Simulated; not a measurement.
# Zr2N: altered inputs and their outcomes

This session on Zr2N sets out to alter the input in ways that users do by mistake, and trace each outcome to its cause.

Computed with an electronic-structure code (DFT r2SCAN, scalar-relativistic, plane waves, PAW for the base; runs at other levels say so in their headings and inputs, unless a step's input says otherwise).

2 further runs of the same task are left out: 1 that didn't finish, 1 set aside as unsound or not needed. Runs told in other sessions of the task aren't counted.

## (1) The starting structure

The structure is tetragonal, space group P4_2/mnm (No. 136). Conventional cell: a = 5.413 Å, b = 5.413 Å, c = 3.308 Å, α = 90.00°, β = 90.00°, γ = 90.00°. Zr (site symmetry m2m) is surrounded by 3 N at 2.27 Å. N (site symmetry mmm) has 6 Zr at 2.27 Å in its first shell of neighbours.

Coordinates:

```cif
data_structure
_symmetry_space_group_name_H-M 'P4_2/mnm'
_symmetry_Int_Tables_number 136
_cell_length_a 5.4130
_cell_length_b 5.4130
_cell_length_c 3.3078
_cell_angle_alpha 90.000
_cell_angle_beta 90.000
_cell_angle_gamma 90.000
_cell_volume 96.92
loop_
_atom_site_label
_atom_site_type_symbol
_atom_site_symmetry_multiplicity
_atom_site_Wyckoff_symbol
_atom_site_fract_x
_atom_site_fract_y
_atom_site_fract_z
_atom_site_occupancy
Zr1 Zr 4 f 0.29613 0.29613 0.00000 1
N1 N 2 a 0.00000 0.00000 0.00000 1
```

Source of the structure: the Materials Project (structure only). It is taken as it stands there.

## (2) The base input

Contents of input.yaml:

```yaml
crystal:
  lattice:
    - [5.41300273, 0.0, 0.0]
    - [0.0, 5.41300273, 0.0]
    - [0.0, 0.0, 3.30778919]
  atoms:
    - { symbol: Zr, position: [0.29612546, 0.29612546, 0.0] }
    - { symbol: Zr, position: [0.70387454, 0.70387454, 0.0] }
    - { symbol: Zr, position: [0.79612546, 0.20387454, 0.5] }
    - { symbol: Zr, position: [0.20387454, 0.79612546, 0.5] }
    - { symbol: "N", position: [0.0, 0.0, 0.0] }
    - { symbol: "N", position: [0.5, 0.5, 0.5] }
basis:
  ecutwfc: 500
kpoints:
  mp_grid: { grid: [8, 8, 10] }
hamiltonian:
  xc: r2scan
scf:
  occupations: { method: gaussian, width: 0.1 }
output:
  forces: true
  stress: true
  eigenvalues: true
  populations: true
```

Its results, from an earlier run: -2926.3423 eV/atom at zero smearing, pressure -0.20 GPa, largest force 0.040 eV/Å, no gap on the mesh, in 8 SCF cycles and 21 s.

The trials below also drop the population analysis, and some take a cap on SCF cycles, a coarser mesh or a wider smearing so that they end quickly.

## (3) Trial 1: the input is changed

Changes to input.yaml since step 2:

```diff
@@ -13,3 +13,3 @@
 basis:
-  ecutwfc: 500
+  ecutwfc: 130
 kpoints:
@@ -20,2 +20,3 @@
   occupations: { method: gaussian, width: 0.1 }
+  max_iter: 94
 output:
@@ -24,2 +25 @@
   eigenvalues: true
-  populations: true
```

On the command line:

```sh
$ dft run input.yaml --threads 1 --pin off --max-ram 2560MiB --backend cpu --events-out ev --progress --plain --runs-dir out
```

Output:

```text
Warning: basis.ecutwfc = 130 eV is below the records' recommended 500 eV, and the density's cutoff is lower with it unless basis.ecutrho_ratio is high enough to keep the records' density cutoff: compare with a run at a higher cutoff
Warning: RAYON_NUM_THREADS=1 ignored (pool sized by the plan → 1); use --threads N
Engine: dft, x86_64-unknown-linux-gnu
Pseudopotentials: kind: paw
Pseudopotential: Zr, paw, valence charge 12, recommended cutoff 500 eV (meta_gga), Zr.paw
Pseudopotential: N, paw, valence charge 5, recommended cutoff 500 eV (meta_gga), N.paw
Functional definition: r2SCAN
  parameter k0 = 0.174
  parameter k1 = 0.065
  parameter a1 = 4.9479
  exchange = r2scan_x(k0 = k0, k1 = k1, a1 = a1)
  correlation = r2scan_c
Crystal: 6 atoms, lattice volume = 96.920 Å³
Basis set: ecut = 130 eV, 319 PW (Γ), exchange–correlation on 96×96×60 points (64 copies of the dense FFT grid, shifted against one another)
Bands: 35, of which v1, the nominal top of the filled ones, is band 29 counted from 1 (28 counted from 0)
Symmetry: 16 space group operations
Space group: P42/mnm (ITA 136), of the structure as read, at distance tolerance 4.6e-5 Å
k-points: 90 of 640
Non-local potential: Zr, projectors of the file, l = 0: 3, l = 1: 2, l = 2: 2, l = 3: 2
Non-local potential: N, projectors of the file, l = 0: 2, l = 1: 2, l = 2: 1
PAW form: soft (Blöchl's): semilocal exchange-correlation on the pseudo side does not see the compensation charge
PAW frozen core: Zr, regenerated for the run's functional (the file was generated under x = pbe(κ = 0.804, μ = 0.2195149727645171), c = pbe(β = 0.06672455060314922))
PAW frozen core: N, regenerated for the run's functional (the file was generated under x = pbe(κ = 0.804, μ = 0.2195149727645171), c = pbe(β = 0.06672455060314922))
PAW one-centre angular grid: Zr, 590 points (default); XC on 160 Gauss nodes
PAW one-centre angular grid: N, 302 points (default); XC on 160 Gauss nodes
Initial density: superposition of atomic densities (neutral atoms: chi_scale 0, normalization atom), corrected by the library's trained network
Initial wavefunctions: pseudopotential atomic-orbital guess
Functional: x = r2scan, c = r2scan; τ floored in thin density (d = 2e-4 eV/Å³)
SCF iter   1: F=—  HF=-17486.024099 eV  |F-HF|=—  |Δ(HF+E_count)|=         —  Δρ=1.81e-1  dr2=2.01e1  dr2_τ=6.75e0  ethr=1.77e-3  ⟨swp⟩=4.7  Hψ=12653  notcnv=0  defer=5
preconditioner: auto → Kerker (q_TF=auto, 2.505 Å⁻¹)  [metal: Δε(μ)=0.049 eV  Ē_g=7.566 eV  σ=0.100 eV  W_gap=0.27  n_scr=22 (ndim 8)  ℏωp=19.2 eV  f_vac=0.000  D(μ)=1.88/eV (n_scr^D=8)]
SCF iter   2: F=—  HF=-17480.611734 eV  |F-HF|=—  |Δ(HF+E_count)|=    5.41e0  Δρ=9.31e-2  dr2=5.04e0  dr2_τ=2.82e-1  ethr=1.77e-3  ⟨swp⟩=2.2  Hψ=6936  notcnv=0  defer=119
SCF iter   3: F=—  HF=-17478.796042 eV  |F-HF|=—  |Δ(HF+E_count)|=    1.82e0  Δρ=1.62e-2  dr2=2.01e-1  dr2_τ=1.95e-2  ethr=1.77e-3  ⟨swp⟩=2.3  Hψ=6174  notcnv=0  defer=119
SCF iter   4: F=—  HF=-17478.722607 eV  |F-HF|=—  |Δ(HF+E_count)|=   7.34e-2  Δρ=1.41e-3  dr2=2.29e-3  dr2_τ=2.25e-4  ethr=3.47e-4  ⟨swp⟩=2.1  Hψ=6739  notcnv=0  defer=116
SCF iter   5: F=—  HF=-17478.722782 eV  |F-HF|=—  |Δ(HF+E_count)|=   1.75e-4  Δρ=3.45e-4  dr2=2.66e-4  dr2_τ=6.34e-6  ethr=3.94e-6  ⟨swp⟩=2.0  Hψ=3697  notcnv=0  defer=116
SCF iter   6: F=—  HF=-17478.722738 eV  |F-HF|=—  |Δ(HF+E_count)|=   4.47e-5  Δρ=1.04e-4  dr2=8.50e-6  dr2_τ=8.51e-7  ethr=4.59e-7  ⟨swp⟩=2.0  Hψ=4030  notcnv=0  defer=116
SCF iter   7: F=—  HF=-17478.722737 eV  |F-HF|=—  |Δ(HF+E_count)|=   6.17e-7  Δρ=2.12e-5  dr2=3.91e-7  dr2_τ=1.93e-8  ethr=1.47e-8  ⟨swp⟩=2.6  Hψ=5158  notcnv=0  defer=116
SCF iter   8: F=-17478.722737 eV  HF=-17478.722737 eV  |F-HF|=1.42e-9  |Δ(HF+E_count)|=   1.45e-8  Δρ=2.16e-6  dr2=2.73e-9  dr2_τ=1.78e-10  ethr=1.72e-10  ⟨swp⟩=9.7  Hψ=11724  notcnv=0
SCF 1 converged in 8 iterations: F = -17478.722737 eV  dr2 = 2.73e-9
SCF converged after 8 iterations
Free energy (F): -17478.722737 eV
Harris-Foulkes:  -17478.722737 eV  (|F-HF|=1.42e-9)
Internal energy: -17478.711398 eV  (E = F + TS)
E sigma→0 (E₀):  -17478.717067 eV
Entropy (-TS):   -0.011339 eV (-1.890 meV/atom)
Fermi energy:    16.026059 eV
--- Per-component energies (eV) ---
  E_band       = -366.037138
  E_kinetic    = 1528.951870
  E_local      = -2462.906234  (includes V_loc(G=0)·N_el)
  E_nonlocal   = 339.693127
  E_hartree    = 738.697361
  E_xc         = -731.466220
  E_vxc        = -994.855871  (∫ρ·V_xc dr)
  E_paw        = -12093.876225  (= ΣΔE_a)
  E_vpaw       = -309.546839  (= ΣTr[D̂ρ^β])
  E_aug_tail   = 0.005986  (compensation charges beyond the density's cutoff)
  E_vtau       = 55.226222  (kinetic-family band-sum trace: ∫τ·v_τ [+ j·A + Jᵃ·Aᵃ] dr)
  E_ewald      = -4797.092968
  E_core_change = -0.718096  (= ΣΔE_core)
  E_smearing   = -0.011339  (= −TS)
  E_closure    = 0.000000  (closes the sum)
  Σ components = -17478.722737   (vs F -17478.722737, Δ=0.00e0)
--- Forces (eV/Å), atoms counted from 1 ---
  atom   1  Zr    -0.29260061    -0.29260061     0.00000000
  atom   2  Zr     0.29260061     0.29260061     0.00000000
  atom   3  Zr    -0.29260061     0.29260061     0.00000000
  atom   4  Zr     0.29260061    -0.29260061     0.00000000
  atom   5  N      0.00000000     0.00000000     0.00000000
  atom   6  N      0.00000000    -0.00000000     0.00000000
  max |Σ_I F_I| component: 5.55e-17 eV/Å
--- Stress (GPa, compression-positive) ---
       22.790093       0.000000       0.000000
        0.000000      22.790093       0.000000
        0.000000       0.000000      24.570911
  P = ⅓ Tr σ = 23.3837 GPa (233.837 kbar)
--- Band table (eV; the first three rows and the last of 90) ---
  k-point 0: bands = ["-38.3514", "-38.2352", "-38.2352", "-38.1878", "-14.6545", "-14.0855", "-14.0855", "-13.7834", "-13.6207", "-13.2289", "-13.2289", "-13.1164", "-12.8844", "-12.8844", "-12.6456", "-12.3732", "-3.7912", "-2.2808", "9.3112", "9.3112", "10.3318", "11.3452", "11.8328", "11.8328", "12.9211", "13.8235", "16.1370", "17.2159", "17.2159", "17.2976", "17.3667", "17.5426", "18.2425", "18.2425", "18.3143"]
  k-point 1: bands = ["-38.3461", "-38.2313", "-38.2313", "-38.1875", "-14.6145", "-14.0522", "-14.0522", "-13.7504", "-13.4742", "-13.1057", "-13.0765", "-13.0765", "-12.9217", "-12.8935", "-12.8935", "-12.6303", "-3.7159", "-2.2953", "9.4768", "9.4768", "10.2983", "11.7333", "11.9757", "11.9757", "12.4169", "14.2029", "16.0027", "16.5118", "16.5118", "16.8652", "17.5888", "17.7154", "18.5107", "18.6650", "18.6650"]
  k-point 2: bands = ["-38.3246", "-38.2227", "-38.2227", "-38.1894", "-14.4985", "-13.8763", "-13.8763", "-13.6179", "-13.5303", "-13.3204", "-13.2392", "-13.2392", "-13.0980", "-12.8548", "-12.8548", "-12.6893", "-3.5695", "-2.3805", "9.7056", "9.9204", "9.9204", "11.9356", "11.9779", "11.9779", "12.3824", "14.3068", "15.6469", "15.6726", "15.6726", "16.3286", "18.0158", "18.2611", "18.9539", "18.9539", "18.9926"]
  k-point 89: bands = ["-38.2366", "-38.2366", "-38.2082", "-38.2082", "-14.9484", "-14.9484", "-14.6371", "-14.6371", "-13.5923", "-13.5923", "-13.3870", "-13.3870", "-13.3511", "-13.3511", "-13.0193", "-13.0193", "-3.0431", "-3.0431", "10.1133", "10.1133", "10.4811", "10.4811", "10.9958", "10.9958", "13.9870", "13.9870", "15.2893", "15.2893", "15.7582", "15.7582", "16.9987", "16.9987", "18.4228", "18.4228", "19.8946"]
```

Wall time 3.6 s (1 thread of Intel Xeon 6975P-C (Granite Rapids), shared host); peak memory 0.43 GiB.

Cause: The run finishes without an error. The fault is a cutoff far under the potentials' need. The plane waves can't represent the pseudo-wavefunctions. It gives an energy at zero smearing 13.22 eV per atom above the sound run's, a pressure of 23.4 GPa against -0.2 and a largest force of 0.41 eV/Å against 0.04. The cure is the recommended cutoff.

## (4) Trial 2

Changes to input.yaml since step 2:

```diff
@@ -20,2 +20,3 @@
   occupations: { method: gaussian, width: 0.1 }
+  n_extra_bands: 0
 output:
@@ -24,2 +25 @@
   eigenvalues: true
-  populations: true
```

On the command line:

```sh
$ dft run input.yaml --threads 1 --pin off --max-ram 2560MiB --backend cpu --events-out ev --progress --plain --runs-dir out
```

Output:

```text
Error: inconsistent input (scf.n_extra_bands, scf.occupations.method): n_bands = 29 leaves no empty band above the 29 bands per channel that the deck's 58 electrons occupy, and the occupations search for the Fermi level (a smearing at a finite width, or tetrahedra): a level found among occupied bands alone can fill a metal as an insulator; raise scf.n_extra_bands until at least 30 bands are solved (omitted, it auto-derives to 35) (see scf.n_extra_bands in the input reference)
```

It took 0.12 s on 1 thread of Intel Xeon 6975P-C (Granite Rapids), shared host; peak memory 0.1 GiB.

What went wrong: The program refused the input before any cycle. The fault is no empty bands beside a smearing. A smearing spreads electrons over states above the Fermi level, and these must be among the bands solved. The cure is more bands, as the default count gives.

## (5) Trial 3: an altered input

Changes to input.yaml since step 2:

```diff
@@ -18,2 +18,3 @@
   xc: r2scan
+  hubbard: { sites: [{ species: Fe, l: d, u_eff: 4.0 }] }
 scf:
@@ -24,2 +25 @@
   eigenvalues: true
-  populations: true
```

On the command line:

```sh
$ dft run input.yaml --threads 1 --pin off --max-ram 2560MiB --backend cpu --events-out ev --progress --plain --runs-dir out
```

Output:

```text
Error: inconsistent input (hamiltonian.hubbard.sites[].species, crystal.atoms): hamiltonian.hubbard: Fe is not a species of this cell
```

Run time: 0.14 s. Hardware: 1 thread of Intel Xeon 6975P-C (Granite Rapids), shared host; peak memory 0.1 GiB.

What went wrong: The program refused the input before any cycle. The fault is a Hubbard U on a species that isn't in the cell. The entry names no atom of the cell. The cure is the entry removed.

## (6) Trial 4: an altered input

Changes to input.yaml since step 2:

```diff
@@ -18,2 +18,3 @@
   xc: r2scan
+  functional: pbe
 scf:
@@ -24,2 +25 @@
   eigenvalues: true
-  populations: true
```

On the command line:

```sh
$ dft run input.yaml --threads 1 --pin off --max-ram 2560MiB --backend cpu --events-out ev --progress --plain --runs-dir out
```

Output:

```text
Error: YAML parse error: error: line 19 column 3: unknown field `functional`, expected one of xc, dispersion, noncollinear_xc, pseudopotentials, hubbard, deformation_potential_offset, integrals
  --> <input>:19:3
   |
17 | hamiltonian:
18 |   xc: r2scan
19 |   functional: pbe
   |   ^ unknown field `functional`, expected one of xc, dispersion, noncollinear_xc, pseudopotentials, hubbard, deformation_potential_offset, integrals
20 | scf:
21 |   occupations: { method: gaussian, width: 0.1 }
   |
```

Run time: 0.02 s. Hardware: 1 thread of Intel Xeon 6975P-C (Granite Rapids), shared host; peak memory 0.027 GiB.

Cause: The input was turned down. The fault is a key that the program doesn't know. The parser takes only the keys that it knows. The cure is the key removed, its setting being given under the right name.

## (7) Trial 5

Changes to input.yaml since step 2:

```diff
@@ -20,2 +20,5 @@
   occupations: { method: gaussian, width: 0.1 }
+  max_iter: 2
+  convergence: { accept_max_iter: true }
+  initial_density: { chi_scale: 0, normalization: atom }
 output:
@@ -24,2 +27 @@
   eigenvalues: true
-  populations: true
```

On the command line:

```sh
$ dft run input.yaml --threads 1 --pin off --max-ram 2560MiB --backend cpu --events-out ev --progress --plain --runs-dir out
```

Output:

```text
Warning: output.stress: scf.convergence.accept_max_iter lets an SCF close with its threshold on dr2 unmet. What such a close leaves in the stress no threshold then bounds, and a free energy that looks settled does not show it. To mend it, remove scf.convergence.accept_max_iter
settings of this run that can trade accuracy for cost: scf.convergence.accept_max_iter: true. Do not mix this run's numbers with those of runs without the same settings; the input reference describes each key
Warning: RAYON_NUM_THREADS=1 ignored (pool sized by the plan → 1); use --threads N
Engine: dft, x86_64-unknown-linux-gnu
Pseudopotentials: kind: paw
Pseudopotential: Zr, paw, valence charge 12, recommended cutoff 500 eV (meta_gga), Zr.paw
Pseudopotential: N, paw, valence charge 5, recommended cutoff 500 eV (meta_gga), N.paw
Functional definition: r2SCAN
  parameter k0 = 0.174
  parameter k1 = 0.065
  parameter a1 = 4.9479
  exchange = r2scan_x(k0 = k0, k1 = k1, a1 = a1)
  correlation = r2scan_c
Crystal: 6 atoms, lattice volume = 96.920 Å³
Basis set: ecut = 500 eV, 2457 PW (Γ), exchange–correlation on 160×160×100 points (64 copies of the dense FFT grid, shifted against one another)
Bands: 35, of which v1, the nominal top of the filled ones, is band 29 counted from 1 (28 counted from 0)
Symmetry: 16 space group operations
Space group: P42/mnm (ITA 136), of the structure as read, at distance tolerance 4.6e-5 Å
k-points: 90 of 640
Non-local potential: Zr, projectors of the file, l = 0: 3, l = 1: 2, l = 2: 2, l = 3: 2
Non-local potential: N, projectors of the file, l = 0: 2, l = 1: 2, l = 2: 1
PAW form: soft (Blöchl's): semilocal exchange-correlation on the pseudo side does not see the compensation charge
PAW frozen core: Zr, regenerated for the run's functional (the file was generated under x = pbe(κ = 0.804, μ = 0.2195149727645171), c = pbe(β = 0.06672455060314922))
PAW frozen core: N, regenerated for the run's functional (the file was generated under x = pbe(κ = 0.804, μ = 0.2195149727645171), c = pbe(β = 0.06672455060314922))
PAW one-centre angular grid: Zr, 590 points (default); XC on 160 Gauss nodes
PAW one-centre angular grid: N, 302 points (default); XC on 160 Gauss nodes
Initial density: superposition of atomic densities (neutral atoms: chi_scale 0, normalization atom)
Initial wavefunctions: pseudopotential atomic-orbital guess
Functional: x = r2scan, c = r2scan; τ floored in thin density (d = 2e-4 eV/Å³)
SCF iter   1: F=—  HF=-17561.985365 eV  |F-HF|=—  |Δ(HF+E_count)|=         —  Δρ=1.10e-1  dr2=1.78e1  dr2_τ=1.53e0  ethr=3.10e-3  ⟨swp⟩=5.7  Hψ=31175  notcnv=0
preconditioner: auto → Kerker (q_TF=auto, 2.505 Å⁻¹)  [metal: Δε(μ)=0.007 eV  Ē_g=8.490 eV  σ=0.100 eV  W_gap=0.04  n_scr=22 (ndim 8)  ℏωp=19.2 eV  f_vac=0.000  D(μ)=3.26/eV (n_scr^D=22)]
SCF iter   2: F=-17557.383672 eV  HF=-17558.286597 eV  |F-HF|=9.03e-1  |Δ(HF+E_count)|=    3.70e0  Δρ=3.58e-2  dr2=1.57e0  dr2_τ=4.44e-1  ethr=3.10e-3  ⟨swp⟩=5.4  Hψ=25641  notcnv=0
stopped at the declared iteration budget: scf.max_iter = 2 spent with dr2 = 1.6e0 eV against the standard gate 1.0e-7 eV (scf.convergence.accept_max_iter; the run is reported unconverged — every observable carries the unconverged density's error)
SCF 1 stopped at its iteration budget after 2 iterations (unconverged): F = -17557.383672 eV  dr2 = 1.57e0
SCF stopped at the declared iteration budget after 2 iterations (unconverged)
the last check of whether an eigenvalue changes by more than its tolerance under the output density was not made (not_closed_by_the_thresholds)
Free energy (F): -17557.383672 eV
Harris-Foulkes:  -17558.286597 eV  (|F-HF|=9.03e-1)
Internal energy: -17557.370775 eV  (E = F + TS)
E sigma→0 (E₀):  -17557.377224 eV
Entropy (-TS):   -0.012897 eV (-2.149 meV/atom)
Fermi energy:    15.108216 eV
--- Per-component energies (eV) ---
  E_band       = -322.788152
  E_kinetic    = 1593.057273
  E_local      = -2729.386786  (includes V_loc(G=0)·N_el)
  E_nonlocal   = 399.925910
  E_hartree    = 859.654505
  E_xc         = -745.268880
  E_vxc        = -1017.151860  (∫ρ·V_xc dr)
  E_paw        = -12137.541804  (= ΣΔE_a)
  E_vpaw       = -358.922960  (= ΣTr[D̂ρ^β])
  E_aug_tail   = 0.000071  (compensation charges beyond the density's cutoff)
  E_vtau       = 59.139289  (kinetic-family band-sum trace: ∫τ·v_τ [+ j·A + Jᵃ·Aᵃ] dr)
  E_ewald      = -4797.092968
  E_core_change = -0.718096  (= ΣΔE_core)
  E_smearing   = -0.012897  (= −TS)
  E_closure    = -0.000000  (closes the sum)
  Σ components = -17557.383672   (vs F -17557.383672, Δ=0.00e0)
--- Forces (eV/Å), atoms counted from 1 ---
  atom   1  Zr     0.09019398     0.09019398     0.00000000
  atom   2  Zr    -0.09019398    -0.09019398     0.00000000
  atom   3  Zr     0.09019398    -0.09019398     0.00000000
  atom   4  Zr    -0.09019398     0.09019398     0.00000000
  atom   5  N     -0.00000000     0.00000000     0.00000000
  atom   6  N     -0.00000000    -0.00000000     0.00000000
  max |Σ_I F_I| component: 1.72e-22 eV/Å
--- Stress (GPa, compression-positive) ---
        1.556148       0.000000       0.000000
        0.000000       1.556148       0.000000
        0.000000       0.000000       0.387963
  P = ⅓ Tr σ = 1.1668 GPa (11.668 kbar)
--- Band table (eV; the first three rows and the last of 90) ---
  k-point 0: bands = ["-34.9372", "-34.7812", "-34.7811", "-34.7171", "-13.4265", "-12.6252", "-12.6009", "-12.6009", "-12.3418", "-12.2108", "-12.0522", "-12.0522", "-11.9155", "-11.8930", "-11.8930", "-11.7959", "-1.8237", "-0.2352", "8.6245", "8.6245", "9.2445", "10.3041", "10.3041", "11.0215", "11.0578", "13.0516", "15.3354", "15.8848", "16.0012", "16.0012", "16.0901", "16.5071", "16.7249", "16.7249", "17.6539"]
  k-point 1: bands = ["-34.9281", "-34.7774", "-34.7774", "-34.7186", "-13.3945", "-12.6015", "-12.5797", "-12.5797", "-12.3800", "-12.2301", "-12.1022", "-12.1022", "-11.9848", "-11.9023", "-11.9023", "-11.8122", "-1.7601", "-0.2569", "8.7698", "8.7698", "9.1100", "10.3107", "10.3107", "10.9070", "11.2865", "13.2062", "15.1805", "15.3119", "15.3119", "15.5771", "16.2927", "16.7364", "17.3544", "17.3544", "17.7760"]
  k-point 2: bands = ["-34.9026", "-34.7676", "-34.7676", "-34.7240", "-13.3041", "-12.5335", "-12.5199", "-12.5199", "-12.4726", "-12.3012", "-12.2279", "-12.2279", "-12.1529", "-11.9346", "-11.9346", "-11.8607", "-1.5926", "-0.3305", "8.8957", "9.1351", "9.1351", "10.3197", "10.3197", "10.6040", "11.8242", "13.6121", "14.5330", "14.5330", "14.8100", "15.0496", "16.6343", "17.3653", "17.8390", "17.8390", "18.0032"]
  k-point 89: bands = ["-34.7822", "-34.7822", "-34.7464", "-34.7464", "-13.1692", "-13.1692", "-12.7826", "-12.7826", "-12.2531", "-12.2531", "-12.2007", "-12.2007", "-12.0851", "-12.0851", "-11.9569", "-11.9569", "-0.9713", "-0.9713", "9.4475", "9.4475", "9.7055", "9.7055", "9.9732", "9.9732", "13.4662", "13.4662", "14.3275", "14.3275", "14.6903", "14.6903", "16.3392", "16.3392", "17.8400", "17.8400", "19.1079"]
settings of this run that can trade accuracy for cost: scf.convergence.accept_max_iter: true. Do not mix this run's numbers with those of runs without the same settings; the input reference describes each key
```

Run time: 25 s. Hardware: 1 thread of Intel Xeon 6975P-C (Granite Rapids), shared host; peak memory 0.73 GiB.

Cause: The run ended without meeting its threshold. The fault is an unconverged density accepted at the iteration limit. The numbers come from a density that isn't self-consistent. Remedy: a higher limit and no acceptance.

[end of part 1 of 2]
